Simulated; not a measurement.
# Be3Pd: one candidate structure

Aim: relax Be3Pd from this start, structure listed in a database for this formula (I4/mmm, No. 139), and see where it ends.

Program: an electronic-structure code. Level of theory: DFT r2SCAN, scalar-relativistic, plane waves, PAW. These are calculated values, not measurements.

### 1 The structure to begin with

It takes space group I4/mmm (No. 139, tetragonal). Conventional cell: a = 3.321 Å, b = 3.321 Å, c = 7.203 Å, α = 90.00°, β = 90.00°, γ = 90.00°. Around Be (site symmetry -4m2) lie 8 Be at 2.35 to 2.45 Å and 4 Pd at 2.45 Å. Be (site symmetry 4/mmm) is surrounded by 4 Pd at 2.35 Å and 8 Be at 2.45 Å. Pd (site symmetry 4/mmm) has 12 Be at 2.35 to 2.45 Å as nearest neighbours.

As a file:

```xyz
4
Lattice="-1.6603 1.6603 3.6017 1.6603 -1.6603 3.6017 1.6603 1.6603 -3.6017" Properties=species:S:1:pos:R:3 pbc="T T T"
Be    0.0000    1.6603    1.8009
Be    1.6603    0.0000    1.8009
Be    0.0000    0.0000    3.6017
Pd    0.0000    0.0000    0.0000
```

### 2 A first look at the start

Contents of input.yaml:

```yaml
crystal:
  lattice:
    - [-1.660308, 1.660308, 3.601723]
    - [1.660308, -1.660308, 3.601723]
    - [1.660308, 1.660308, -3.601723]
  atoms:
    - { symbol: Be, position: [0.75, 0.25, 0.5] }
    - { symbol: Be, position: [0.25, 0.75, 0.5] }
    - { symbol: Be, position: [0.5, 0.5, 0.0] }
    - { symbol: Pd, position: [0.0, 0.0, 0.0] }
basis:
  ecutwfc: 500
kpoints:
  mp_grid: { grid: [8, 8, 8] }
hamiltonian:
  xc: r2scan
scf:
  occupations: { method: gaussian, width: 0.1 }
  lower_state_search: "off"
output:
  forces: true
  stress: true
  eigenvalues: true
```

On the command line:

```console
$ dft run input.yaml --threads 1 --pin off --max-ram 2560MiB --backend cpu --events-out ev --progress --plain --runs-dir out
```

The log of the run, cut to the lines that bear on the results:

```text
Warning: RAYON_NUM_THREADS=1 ignored (pool sized by the plan → 1); use --threads N
[...]
Pseudopotentials: kind: paw
Pseudopotential: Be, paw, valence charge 2, recommended cutoff 500 eV (meta_gga), Be.paw
Pseudopotential: Pd, paw, valence charge 18, recommended cutoff 500 eV (meta_gga), Pd.paw
Functional definition: r2SCAN
[...]
Crystal: 4 atoms, lattice volume = 39.714 Å³
Basis set: ecut = 500 eV, 993 PW (Γ), exchange–correlation on 128×128×128 points (64 copies of the dense FFT grid, shifted against one another)
Bands: 16, of which v1, the nominal top of the filled ones, is band 12 counted from 1 (11 counted from 0)
Symmetry: 16 space group operations
Space group: I4/mmm (ITA 139), of the structure as read, at distance tolerance 3.4e-5 Å
k-points: 59 of 512
[...]
SCF iter   1: F=-7266.977635 eV  HF=-7266.962910 eV  |F-HF|=1.47e-2  |Δ(HF+E_count)|=         —  Δρ=9.73e-3  dr2=4.21e-2  dr2_τ=7.12e-2  ethr=1.77e-3  ⟨swp⟩=5.6  Hψ=5181  notcnv=0
[...]
SCF iter   6: F=-7267.000686 eV  HF=-7267.000686 eV  |F-HF|=1.59e-8  |Δ(HF+E_count)|=   2.52e-6  Δρ=1.43e-5  dr2=2.96e-8  dr2_τ=8.04e-9  ethr=4.17e-10  ⟨swp⟩=4.1  Hψ=4272  notcnv=0
[...]
SCF converged after 6 iterations
Free energy (F): -7267.000686 eV
[...]
E sigma→0 (E₀):  -7266.998925 eV
Entropy (-TS):   -0.003523 eV (-0.881 meV/atom)
Fermi energy:    12.295622 eV
[...]
--- Forces (eV/Å), atoms counted from 1 ---
  atom   1  Be    -0.00000000    -0.00000000     0.00000000
  atom   2  Be     0.00000000     0.00000000     0.00000000
  atom   3  Be    -0.00000000     0.00000000    -0.00000000
  atom   4  Pd    -0.00000000     0.00000000     0.00000000
[...]
--- Stress (GPa, compression-positive) ---
       -1.837262       0.000000       0.000000
        0.000000      -1.837262       0.000000
        0.000000       0.000000      -0.900983
  P = ⅓ Tr σ = -1.5252 GPa (-15.252 kbar)
--- Band table (eV; the first three rows and the last of 59) ---
  k-point 0: bands = ["-75.6357", "-40.5118", "-40.4983", "-40.4983", "1.7475", "6.9454", "7.2878", "7.7567", "7.7567", "8.7483", "10.4998", "16.0393", "16.0393", "16.6686", "16.6686", "18.4143"]
[...]
```

It took 3.7 s on 1 thread of Intel Xeon 6975P-C (Granite Rapids), shared host; peak memory 0.5 GiB.

Read-out: pressure -1.5 GPa, largest force 0.00 eV/Å, gap on this mesh none (metal). By this gap the next run takes a mesh of 20×20×20.

### 3 Relaxing cell and atoms

input.yaml: that of step 2 with these lines changed.

```diff
@@ -13,3 +13,3 @@
 kpoints:
-  mp_grid: { grid: [8, 8, 8] }
+  mp_grid: { grid: [20, 20, 20] }
 hamiltonian:
@@ -18,3 +18,2 @@
   occupations: { method: gaussian, width: 0.1 }
-  lower_state_search: "off"
 output:
@@ -23 +22,10 @@
   eigenvalues: true
+  write_density: true
+  write_potential: true
+  elf: true
+  volumetric_format: npy
+relax:
+  adjacent_minimum: "off"
+  f_tol: 0.01
+  max_steps: 80
+  cell: { stress_tol: 0.05 }
```

On the command line:

```console
$ dft run input.yaml --threads 1 --pin off --max-ram 2560MiB --backend cpu --events-out ev --progress --plain --runs-dir out
```

The log of the run:

```text
Warning: RAYON_NUM_THREADS=1 ignored (pool sized by the plan → 1); use --threads N
Engine: dft, x86_64-unknown-linux-gnu
[... 4 set-up lines as earlier in the session ...]
  parameter k0 = 0.174
  parameter k1 = 0.065
  parameter a1 = 4.9479
  exchange = r2scan_x(k0 = k0, k1 = k1, a1 = a1)
  correlation = r2scan_c
Crystal: 4 atoms, lattice volume = 39.714 Å³
Basis set: ecut = 500 eV, 993 PW (Γ), exchange–correlation on 128×128×128 points (64 copies of the dense FFT grid, shifted against one another)
Bands: 16, of which v1, the nominal top of the filled ones, is band 12 counted from 1 (11 counted from 0)
[... 2 set-up lines as earlier in the session ...]
k-points: 641 of 8000
Non-local potential: Be, projectors of the file, l = 0: 2, l = 1: 2, l = 2: 1
Non-local potential: Pd, projectors of the file, l = 0: 2, l = 1: 2, l = 2: 2, l = 3: 1
PAW form: soft (Blöchl's): semilocal exchange-correlation on the pseudo side does not see the compensation charge
PAW frozen core: Be, regenerated for the run's functional (the file was generated under x = pbe(κ = 0.804, μ = 0.2195149727645171), c = pbe(β = 0.06672455060314922))
PAW frozen core: Pd, regenerated for the run's functional (the file was generated under x = pbe(κ = 0.804, μ = 0.2195149727645171), c = pbe(β = 0.06672455060314922))
PAW one-centre angular grid: Be, 302 points (default); XC on 255 of its mesh's 2635 points in the sphere
PAW one-centre angular grid: Pd, 590 points (default); XC on 160 Gauss nodes
Initial density: superposition of atomic densities (neutral atoms: chi_scale 0, normalization atom), corrected by the library's trained network
Initial wavefunctions: pseudopotential atomic-orbital guess
Functional: x = r2scan, c = r2scan; τ floored in thin density (d = 2e-4 eV/Å³)
SCF iter   1: F=—  HF=-7266.963309 eV  |F-HF|=—  |Δ(HF+E_count)|=         —  Δρ=9.87e-3  dr2=4.21e-2  dr2_τ=7.12e-2  ethr=1.77e-3  ⟨swp⟩=5.6  Hψ=53751  notcnv=0
preconditioner: auto → Kerker (q_TF=auto, 2.509 Å⁻¹)  [metal: Δε(μ)=0.006 eV  Ē_g=9.238 eV  σ=0.100 eV  W_gap=0.03  n_scr=10 (ndim 8)  ℏωp=23.6 eV  f_vac=0.000  D(μ)=0.84/eV (n_scr^D=2)]
SCF iter   2: F=—  HF=-7267.004104 eV  |F-HF|=—  |Δ(HF+E_count)|=   4.08e-2  Δρ=5.73e-3  dr2=9.34e-3  dr2_τ=5.64e-4  ethr=1.75e-4  ⟨swp⟩=2.0  Hψ=22996  notcnv=0  defer=80
SCF iter   3: F=—  HF=-7267.002071 eV  |F-HF|=—  |Δ(HF+E_count)|=   2.03e-3  Δρ=1.99e-3  dr2=2.48e-3  dr2_τ=1.63e-4  ethr=3.89e-5  ⟨swp⟩=2.0  Hψ=17837  notcnv=0  defer=80
SCF iter   4: F=—  HF=-7267.001562 eV  |F-HF|=—  |Δ(HF+E_count)|=   5.08e-4  Δρ=5.24e-4  dr2=7.66e-5  dr2_τ=1.25e-5  ethr=1.04e-5  ⟨swp⟩=2.4  Hψ=14776  notcnv=0  defer=80
SCF iter   5: F=—  HF=-7267.001562 eV  |F-HF|=—  |Δ(HF+E_count)|=   6.22e-7  Δρ=1.18e-4  dr2=6.83e-6  dr2_τ=3.19e-7  ethr=3.19e-7  ⟨swp⟩=1.7  Hψ=12951  notcnv=0  defer=80
SCF iter   6: F=—  HF=-7267.001560 eV  |F-HF|=—  |Δ(HF+E_count)|=   1.15e-6  Δρ=2.44e-5  dr2=2.43e-7  dr2_τ=1.30e-8  ethr=2.85e-8  ⟨swp⟩=2.2  Hψ=15297  notcnv=0  defer=80
SCF iter   7: F=-7267.001560 eV  HF=-7267.001560 eV  |F-HF|=1.02e-9  |Δ(HF+E_count)|=   1.07e-8  Δρ=3.81e-6  dr2=6.16e-9  dr2_τ=3.29e-10  ethr=4.17e-10  ⟨swp⟩=8.0  Hψ=57572  notcnv=0
SCF 1 converged in 7 iterations: F = -7267.001560 eV  dr2 = 6.16e-9
relax step   1: F+E_penalty+E_count = -7267.00156036 eV  Δ(F+E_penalty+E_count) = +0.000e0 eV  max|allowed force component| = 1.214e-17 eV/Å  Δτ_max = 0.0000 Å  P = -1.543 GPa  Ω = 39.714 Å³  (7 SCF iters, dr2 threshold 1.00e-7 eV, accepted)
Crystal: 4 atoms, lattice volume = 39.338 Å³
Initial density: handed on by an earlier stage of this run
Initial wavefunctions: those handed on with the density
iter 1 solved again at ethr=1.83e-5 eV; its pass at ethr=3.10e-3 eV (dr2=4.38e-3 eV) is discarded
SCF iter   1: F=—  HF=-7267.002086 eV  |F-HF|=—  |Δ(HF+E_count)|=         —  Δρ=2.62e-3  dr2=4.47e-3  dr2_τ=1.68e-3  ethr=1.83e-5  ⟨swp⟩=1.0  Hψ=54563  notcnv=0
preconditioner: auto → Kerker (q_TF=auto, 2.513 Å⁻¹)  [metal: Δε(μ)=0.004 eV  Ē_g=9.254 eV  σ=0.100 eV  W_gap=0.02  n_scr=10 (ndim 8)  ℏωp=23.7 eV  f_vac=0.000  D(μ)=0.86/eV (n_scr^D=2)]
SCF iter   2: F=—  HF=-7267.003828 eV  |F-HF|=—  |Δ(HF+E_count)|=   1.74e-3  Δρ=9.95e-4  dr2=2.50e-4  dr2_τ=1.02e-4  ethr=1.83e-5  ⟨swp⟩=2.2  Hψ=14819  notcnv=0
SCF iter   3: F=—  HF=-7267.003812 eV  |F-HF|=—  |Δ(HF+E_count)|=   1.61e-5  Δρ=5.13e-4  dr2=1.07e-4  dr2_τ=5.57e-6  ethr=1.04e-6  ⟨swp⟩=1.9  Hψ=15981  notcnv=0
SCF iter   4: F=—  HF=-7267.003799 eV  |F-HF|=—  |Δ(HF+E_count)|=   1.32e-5  Δρ=1.02e-4  dr2=5.64e-6  dr2_τ=1.11e-7  ethr=4.46e-7  ⟨swp⟩=2.1  Hψ=17792  notcnv=0
SCF iter   5: F=-7267.003798 eV  HF=-7267.003798 eV  |F-HF|=3.56e-8  |Δ(HF+E_count)|=   1.06e-6  Δρ=1.33e-5  dr2=9.47e-8  dr2_τ=2.58e-9  ethr=1.67e-9  ⟨swp⟩=6.1  Hψ=65574  notcnv=0
SCF 2 converged in 5 iterations: F = -7267.003798 eV  dr2 = 9.47e-8
relax step   2: F+E_penalty+E_count = -7267.00379766 eV  Δ(F+E_penalty+E_count) = -2.237e-3 eV  max|allowed force component| = 2.255e-17 eV/Å  Δτ_max = 0.0000 Å  P = -0.060 GPa  Ω = 39.338 Å³  energy of the carried Pulay correction = +2.346e-4 eV  (5 SCF iters, dr2 threshold 4.00e-7 eV, accepted)
Crystal: 4 atoms, lattice volume = 39.323 Å³
iter 1 solved again at ethr=2.39e-8 eV; its pass at ethr=3.10e-3 eV (dr2=5.73e-6 eV) is discarded
SCF iter   1: F=—  HF=-7267.003807 eV  |F-HF|=—  |Δ(HF+E_count)|=         —  Δρ=9.36e-5  dr2=5.71e-6  dr2_τ=1.40e-5  ethr=2.39e-8  ⟨swp⟩=2.0  Hψ=60498  notcnv=0
preconditioner: auto → Kerker (q_TF=auto, 2.513 Å⁻¹)  [metal: Δε(μ)=0.003 eV  Ē_g=9.270 eV  σ=0.100 eV  W_gap=0.02  n_scr=10 (ndim 8)  ℏωp=23.7 eV  f_vac=0.000  D(μ)=0.86/eV (n_scr^D=2)]
SCF iter   2: F=—  HF=-7267.003822 eV  |F-HF|=—  |Δ(HF+E_count)|=   1.51e-5  Δρ=4.84e-5  dr2=6.12e-7  dr2_τ=1.38e-7  ethr=2.38e-8  ⟨swp⟩=2.0  Hψ=17087  notcnv=0
SCF iter   3: F=—  HF=-7267.003822 eV  |F-HF|=—  |Δ(HF+E_count)|=   6.03e-9  Δρ=2.66e-5  dr2=2.61e-7  dr2_τ=1.29e-8  ethr=2.55e-9  ⟨swp⟩=1.0  Hψ=10266  notcnv=0
SCF iter   4: F=-7267.003822 eV  HF=-7267.003822 eV  |F-HF|=4.63e-10  |Δ(HF+E_count)|=   1.01e-8  Δρ=3.31e-6  dr2=2.05e-9  dr2_τ=4.36e-10  ethr=1.35e-10  ⟨swp⟩=5.7  Hψ=60191  notcnv=0
SCF 3 converged in 4 iterations: F = -7267.003822 eV  dr2 = 2.05e-9
relax step   3: F+E_penalty+E_count = -7267.00382164 eV  Δ(F+E_penalty+E_count) = -2.398e-5 eV  max|allowed force component| = 6.939e-18 eV/Å  Δτ_max = 0.0000 Å  P = +0.005 GPa  Ω = 39.323 Å³  energy of the carried Pulay correction = +2.441e-4 eV  (4 SCF iters, dr2 threshold 3.25e-8 eV, accepted)
Initial wavefunctions: pseudopotential atomic-orbital guess (no wavefunctions were taken with the density)
iter 1 solved again at ethr=6.40e-9 eV; its pass at ethr=3.10e-3 eV (dr2=1.54e-6 eV) is discarded
SCF iter   1: F=—  HF=-7267.003583 eV  |F-HF|=—  |Δ(HF+E_count)|=         —  Δρ=3.20e-5  dr2=5.27e-8  dr2_τ=4.00e-7  ethr=6.40e-9  ⟨swp⟩=3.3  Hψ=84771  notcnv=0
preconditioner: auto → Kerker (q_TF=auto, 2.513 Å⁻¹)  [metal: Δε(μ)=0.003 eV  Ē_g=9.271 eV  σ=0.100 eV  W_gap=0.02  n_scr=10 (ndim 8)  ℏωp=23.7 eV  f_vac=0.000  D(μ)=0.86/eV (n_scr^D=2)]
SCF iter   2: F=—  HF=-7267.003583 eV  |F-HF|=—  |Δ(HF+E_count)|=   6.09e-8  Δρ=1.70e-5  dr2=2.27e-8  dr2_τ=1.65e-8  ethr=2.20e-10  ⟨swp⟩=2.8  Hψ=18731  notcnv=0
SCF iter   3: F=—  HF=-7267.003583 eV  |F-HF|=—  |Δ(HF+E_count)|=   2.87e-8  Δρ=4.83e-6  dr2=6.50e-9  dr2_τ=1.72e-9  ethr=9.46e-11  ⟨swp⟩=2.0  Hψ=14777  notcnv=0
SCF iter   4: F=—  HF=-7267.003583 eV  |F-HF|=—  |Δ(HF+E_count)|=  7.91e-11  Δρ=8.71e-7  dr2=1.39e-10  dr2_τ=2.86e-11  ethr=2.71e-11  ⟨swp⟩=2.9  Hψ=18636  notcnv=0
SCF iter   5: F=-7267.003583 eV  HF=-7267.003583 eV  |F-HF|=2.46e-11  |Δ(HF+E_count)|=  1.37e-10  Δρ=2.59e-7  dr2=3.68e-11  dr2_τ=5.23e-12  ethr=1.00e-12  ⟨swp⟩=5.8  Hψ=42438  notcnv=0
SCF 4 converged in 5 iterations: F = -7267.003583 eV  dr2 = 3.68e-11
relax step   4: F+E_penalty+E_count = -7267.00358282 eV  Δ(F+E_penalty+E_count) = +2.388e-4 eV  max|allowed force component| = 1.214e-17 eV/Å  Δτ_max = 0.0000 Å  P = +0.001 GPa  Ω = 39.323 Å³  stress off target by 1.64e-2 GPa  SCF on the basis re-selected at this cell (its energy is not comparable with the rows above)  (5 SCF iters)
basis re-selected at this cell: Δ(F+E_penalty+E_count) = +2.388e-4 eV, ΔP = -0.004 GPa vs the last step (what re-selecting the basis moved, of the pressure what is left beyond the Pulay correction that the steps carried, after the strain that the cell walked since its last selection, with what the two solves' SCF thresholds leave and, on support functions, any second-order correction that the steps lacked; it is no measure of the basis error at this ecutwfc). This SCF's stress stands 1.64e-2 GPa from its target on what of the cell is left free (relax.cell.stress_tol is 5.00e-2 GPa) and its largest allowed force component is 1.21e-17 eV/Å (relax.f_tol is 1.00e-2 eV/Å): within both
SCF converged after 5 iterations
Free energy (F): -7267.003583 eV
Harris-Foulkes:  -7267.003583 eV  (|F-HF|=2.46e-11)
Internal energy: -7266.999302 eV  (E = F + TS)
E sigma→0 (E₀):  -7267.001442 eV
Entropy (-TS):   -0.004281 eV (-1.070 meV/atom)
Fermi energy:    12.531733 eV
--- Per-component energies (eV) ---
  E_band       = -266.238964
  E_kinetic    = 574.360623
  E_local      = -2716.236997  (includes V_loc(G=0)·N_el)
  E_nonlocal   = 226.732645
  E_hartree    = 1139.854312
  E_xc         = -217.840120
  E_vxc        = -302.342724  (∫ρ·V_xc dr)
  E_paw        = -3953.134128  (= ΣΔE_a)
  E_vpaw       = -349.388232  (= ΣTr[D̂ρ^β])
  E_aug_tail   = 0.000113  (compensation charges beyond the density's cutoff)
  E_vtau       = 20.926578  (kinetic-family band-sum trace: ∫τ·v_τ [+ j·A + Jᵃ·Aᵃ] dr)
  E_ewald      = -2320.247582
  E_core_change = -0.488168  (= ΣΔE_core)
  E_smearing   = -0.004281  (= −TS)
  E_closure    = -0.000000  (closes the sum)
  Σ components = -7267.003583   (vs F -7267.003583, Δ=0.00e0)
--- Forces (eV/Å), atoms counted from 1 ---
  atom   1  Be    -0.00000000    -0.00000000     0.00000000
  atom   2  Be    -0.00000000    -0.00000000     0.00000000
  atom   3  Be     0.00000000     0.00000000     0.00000000
  atom   4  Pd     0.00000000    -0.00000000    -0.00000000
  max |Σ_I F_I| component: 3.47e-17 eV/Å
--- Stress (GPa, compression-positive) ---
       -0.006021       0.000000       0.000000
        0.000000      -0.006021      -0.000000
        0.000000       0.000000       0.016356
  P = ⅓ Tr σ = 0.0014 GPa (0.014 kbar)
--- Band table (eV; the first three rows and the last of 641) ---
  k-point 0: bands = ["-75.5082", "-40.3825", "-40.3742", "-40.3742", "1.8388", "7.0361", "7.3861", "7.8752", "7.8752", "8.8711", "10.6000", "16.2151", "16.2151", "16.8534", "16.8534", "18.6088"]
  k-point 1: bands = ["-75.5082", "-40.3824", "-40.3750", "-40.3749", "1.9049", "7.0546", "7.4090", "7.7876", "7.8461", "8.7938", "10.7850", "16.0682", "16.1297", "16.2282", "16.8230", "18.7111"]
  k-point 2: bands = ["-75.5080", "-40.3821", "-40.3771", "-40.3770", "2.1018", "7.1120", "7.4752", "7.5874", "7.7627", "8.5811", "11.2742", "15.0003", "15.6558", "16.2613", "16.7488", "18.6867"]
  k-point 640: bands = ["-75.5082", "-40.3847", "-40.3747", "-40.3747", "4.1161", "4.6398", "7.0961", "8.7206", "8.7359", "8.7359", "8.9169", "12.3302", "12.3302", "19.5043", "20.9301", "21.3779"]
--- Relaxed structure (3 steps of the walk, 3 accepted, 1 SCFs on fresh bases) ---
  F+E_penalty+E_count = -7267.00358282 eV   max|allowed force component| = 1.214e-17 eV/Å   (the final SCF, on the basis selected at the relaxed cell)
  cell:  # Å, volume = 39.3227 Å³
    - [-1.6534020808115237, 1.6534020808115237, 3.5960576129711406]
    - [1.6534020808115237, -1.6534020808115237, 3.5960576129711406]
    - [1.6534020808115237, 1.6534020808115237, -3.5960576129711406]
  atoms:
    - { symbol: Be, position: [0.75, 0.24999999999999997, 0.49999999999999994] }
    - { symbol: Be, position: [0.24999999999999997, 0.75, 0.49999999999999994] }
    - { symbol: Be, position: [0.5, 0.5, -1.1925087160853437e-35] }
    - { symbol: Pd, position: [2.478892257401297e-35, -1.1460562920305627e-35, -3.2624536944886743e-35] }
```

Wall time 93 s (1 thread of Intel Xeon 6975P-C (Granite Rapids), shared host); peak memory 0.89 GiB.

The steps of the relaxation:

| step | E - E(step 1) (eV/cell) | largest force component (eV/Å) | pressure (GPa) | volume (Å³) |
| --- | --- | --- | --- | --- |
| 1 | 0.0000 | 0.0000 | -1.54 | 39.71 |
| 2 | -0.0022 | 0.0000 | -0.06 | 39.34 |
| 3 | -0.0023 | 0.0000 | 0.01 | 39.32 |
| 4 | -0.0020 | 0.0000 | 0.00 | 39.32 |

Step 1 is the start. Step 4 repeats the geometry before it on a plane-wave basis chosen anew for that cell, so its energy need not be comparable with the rows above.

Lengths and angles in the start's conventional setting:

|  | before | after | change |
| --- | --- | --- | --- |
| a (Å) | 3.321 | 3.307 | -0.4 % |
| b (Å) | 3.321 | 3.307 | -0.4 % |
| c (Å) | 7.203 | 7.192 | -0.2 % |
| volume (Å³/atom) | 9.93 | 9.83 | -1.0 % |
| shortest distance (Å) | 2.348 | 2.338 | -0.4 % |
| space group (0.01 Å) | I4/mmm | I4/mmm | same |

Forces and stress were held to the start's 16 operations: a distortion of lower symmetry was not tested.

The maps below are laid out on this run's own conventional cell (a, b, c = 3.307, 3.307, 7.192 Å).

Density in a lattice plane of the grid's cell (edges 3.31 and 7.19 Å, at 0.000 of the third edge), which holds Be and Pd.

Ten even steps from ' ' (0.04 e/Å³) to '@' (13.81 e/Å³):
```
%%**--              --**
::..                  ..
                        
                        
                        
                        
                        
                        
                        
                        
                        
                        
                        
                        
                        
                        
                        
::..                  ..
%%**--              --**
@@%%++..          ..++%%
```
Columns run along the first of these edges and rows up along the second, over one cell in 12 and 20 even steps from the bottom left corner. Atoms in the plane (fractional): Be at (0.50, 0.75), Be at (0.50, 0.25), Be at (0.00, 0.50), Pd at (0.00, 0.00).

ELF in the same plane.

Ten even steps from '0' (0.00) to '9' (0.54):
```
899645654699
986567876568
445797679754
678961016987
788720002788
778741014787
678987678987
358998889985
015886668851
003875557830
015886668851
358998889985
678987678987
778741014787
788720002788
678961016987
445797679754
986567876568
899645654699
369844544896
```
Columns run along the first of these edges and rows up along the second, over one cell in 12 and 20 even steps from the bottom left corner. Atoms in the plane (fractional): Be at (0.50, 0.75), Be at (0.50, 0.25), Be at (0.00, 0.50), Pd at (0.00, 0.00).

Both are smooth fields of the valence electrons: close to the nuclei they are not physical.

The highest ELF values outside the cores: 0.57 on the Be–Be line, 1.2 Å from Be; 0.54 on the Be–Pd line, 0.9 Å from Be.

### 4 Results

Formation energies count from the elements, computed with the same settings in runs not shown here.

| quantity | value |
| --- | --- |
| cell (conventional) | a = 3.307 Å, b = 3.307 Å, c = 7.192 Å, α = 90.00°, β = 90.00°, γ = 90.00° |
| space group | I4/mmm (No. 139) |
| volume | 9.83 Å³/atom |
| gap on the mesh | none (metal) |
| formation energy from the elements | -0.309 eV/atom |

**Reading.** The space group stayed I4/mmm, and from the first guess the volume went from 9.93 to 9.83 Å³/atom. With -0.31 eV/atom it lies under the elements, which doesn't yet make it stable against other compounds of them.
